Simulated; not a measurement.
**Molecular dynamics of CsNb₂BiO₇**

Input:

```yaml
crystal:
  lattice:
    - [11.895727, 0.0, 0.0]
    - [0.0, 5.600934, 0.0]
    - [0.0, 0.0, 5.699254]
  atoms:
    - { symbol: Cs, position: [0.43312875, 0.19732974, 0.22838315] }
    - { symbol: Cs, position: [0.4584837, 0.73101074, 0.67281553] }
    - { symbol: Nb, position: [0.70492167, 0.22404834, 0.68738942] }
    - { symbol: Nb, position: [0.18787701, 0.73194855, 0.23645643] }
    - { symbol: Nb, position: [0.71315269, 0.73486691, 0.22088479] }
    - { symbol: Nb, position: [0.19376896, 0.24583544, 0.7218976] }
    - { symbol: Bi, position: [0.00078809, 0.28705522, 0.18730223] }
    - { symbol: Bi, position: [0.00986805, 0.74864854, 0.63554157] }
    - { symbol: O, position: [0.71796628, 0.41848954, 0.04764795] }
    - { symbol: O, position: [0.7373459, 0.91358021, 0.86369297] }
    - { symbol: O, position: [0.3293786, 0.75918459, 0.2154434] }
    - { symbol: O, position: [0.14560125, 0.95053277, 0.93411325] }
    - { symbol: O, position: [0.15216414, 0.01079852, 0.49124569] }
    - { symbol: O, position: [0.00320459, 0.67596141, 0.20211718] }
    - { symbol: O, position: [0.56034638, 0.19328277, 0.69821286] }
    - { symbol: O, position: [0.7397708, 0.496372, 0.47106251] }
    - { symbol: O, position: [0.00582177, 0.28119946, 0.75449049] }
    - { symbol: O, position: [0.168343, 0.51250485, 0.52260674] }
    - { symbol: O, position: [0.56796517, 0.80302579, 0.23044062] }
    - { symbol: O, position: [0.33707935, 0.19311999, 0.70140925] }
    - { symbol: O, position: [0.17771032, 0.43541678, 0.06046579] }
    - { symbol: O, position: [0.76812463, 0.01004128, 0.4214992] }
basis:
  ecutwfc: 420.0
kpoints:
  mp_grid: { grid: [1, 2, 2] }
hamiltonian:
  xc: lda
scf:
  occupations: { method: fermi_dirac, width: 0.05 }
  lower_state_search: "off"
md:
  timestep: 1
  n_steps: 210
  ensemble: nve
  temperature: 1120.0
  initial_velocities: maxwell_boltzmann
  seed: 862788
```

Command:

```bash
$ dft run input.yaml --threads 2 --pin off --max-ram 5120MiB --backend cpu --events-out ev --progress --plain --runs-dir out
```

It goes on from the last frame of an earlier run, with new velocities.

Output, in part (step lines):

```
md step     0: t =     0.00 fs  T =  1120.0 K  F+E_penalty+E_count = -60733.29333988 eV  E_kin = 3.040195 eV  conserved = -60730.25314470 eV  (14 SCF iters)
md step     1: t =     1.00 fs  T =  1122.2 K  F+E_penalty+E_count = -60733.29936839 eV  E_kin = 3.046287 eV  conserved = -60730.25308137 eV  (10 SCF iters)
md step     2: t =     2.00 fs  T =  1114.1 K  F+E_penalty+E_count = -60733.27665431 eV  E_kin = 3.024075 eV  conserved = -60730.25257949 eV  (10 SCF iters)
md step     3: t =     3.00 fs  T =  1098.7 K  F+E_penalty+E_count = -60733.23416232 eV  E_kin = 2.982473 eV  conserved = -60730.25168958 eV  (10 SCF iters)
md step     4: t =     4.00 fs  T =  1081.6 K  F+E_penalty+E_count = -60733.18663651 eV  E_kin = 2.936056 eV  conserved = -60730.25058030 eV  (10 SCF iters)
md step     5: t =     5.00 fs  T =  1069.2 K  F+E_penalty+E_count = -60733.15190887 eV  E_kin = 2.902395 eV  conserved = -60730.24951395 eV  (6 SCF iters)
md step     6: t =     6.00 fs  T =  1067.6 K  F+E_penalty+E_count = -60733.14686024 eV  E_kin = 2.898089 eV  conserved = -60730.24877103 eV  (4 SCF iters)
md step     7: t =     7.00 fs  T =  1081.1 K  F+E_penalty+E_count = -60733.18316230 eV  E_kin = 2.934611 eV  conserved = -60730.24855171 eV  (5 SCF iters)
[... lines left out ...]
md step   210: t =   210.00 fs  T =  2126.5 K  F+E_penalty+E_count = -60736.02439548 eV  E_kin = 5.772232 eV  conserved = -60730.25216366 eV  (10 SCF iters)
```

The steps, from the saved trajectory:

```
time (fs)  T (K)  potential energy less start (eV)  conserved less start (meV/atom)
      0.0   1120                             0.000                             0.00
      7.0   1081                             0.110                             0.21
     14.0   1403                            -0.767                            -0.01
     21.0   1376                            -0.692                             0.12
     28.0   1339                            -0.591                             0.13
     35.0   1374                            -0.690                             0.02
     42.0   1206                            -0.229                             0.22
     49.0   1508                            -1.053                            -0.02
     56.0   1512                            -1.063                             0.08
     63.0   1432                            -0.844                             0.12
     70.0   1545                            -1.154                             0.02
     77.0   1460                            -0.921                             0.13
     84.0   1512                            -1.062                             0.04
     91.0   1468                            -0.943                             0.09
     98.0   1292                            -0.466                             0.08
    105.0   1047                             0.201                             0.14
    112.0   1134                            -0.035                             0.16
    119.0   1609                            -1.327                            -0.01
    126.0   1731                            -1.657                             0.11
    133.0   1937                            -2.214                             0.12
    140.0   2238                            -3.035                             0.01
    147.0   2153                            -2.801                             0.08
    154.0   1953                            -2.260                             0.09
    161.0   1761                            -1.738                             0.14
    168.0   1843                            -1.960                             0.11
    175.0   2021                            -2.446                             0.04
    182.0   2137                            -2.757                             0.15
    189.0   2516                            -3.788                            -0.02
    196.0   2477                            -3.682                             0.02
    203.0   2153                            -2.800                             0.14
    210.0   2126                            -2.731                             0.04
```

The run went to its last step. The conserved energy stayed within 0.22 meV per atom of its start (net change 0.045 meV per atom), so the integration is sound. The system heated up, since it started high on the potential surface and ran downhill. A run of 0.21 ps of so small a system gives no equilibrium averages. Limits of this set-up: coarse k mesh.

Mean squared displacements from the first frame to the last, about the centre of mass: Cs 0.59 Å², Nb 0.39 Å², Bi 0.51 Å², O 0.53 Å².

Last frame:

```xyz
22
Lattice="11.8957 0.0000 0.0000 0.0000 5.6009 0.0000 0.0000 0.0000 5.6993" Properties=species:S:1:pos:R:3
Cs 5.843 1.765 1.193
Cs 5.327 4.172 4.310
Nb 9.208 1.406 3.821
Nb 2.121 4.121 1.300
Nb 9.313 4.243 1.162
Nb 1.994 1.272 4.045
Bi -0.680 1.403 0.679
Bi -0.270 3.814 3.877
O 9.419 2.472 -0.349
O 9.957 5.496 5.467
O 3.933 4.259 1.411
O 1.760 5.410 5.499
O 1.703 -0.164 2.834
O -0.630 3.859 1.295
O 7.534 1.143 4.420
O 9.127 3.120 3.010
O -0.473 1.179 4.159
O 1.466 2.952 3.187
O 7.585 4.036 0.710
O 3.731 1.245 3.950
O 1.973 2.567 0.123
O 9.555 0.057 2.486
```

Time of the run: 14 min on 2 threads of Arm Neoverse V2 (shared host), peak memory 0.94 GiB.
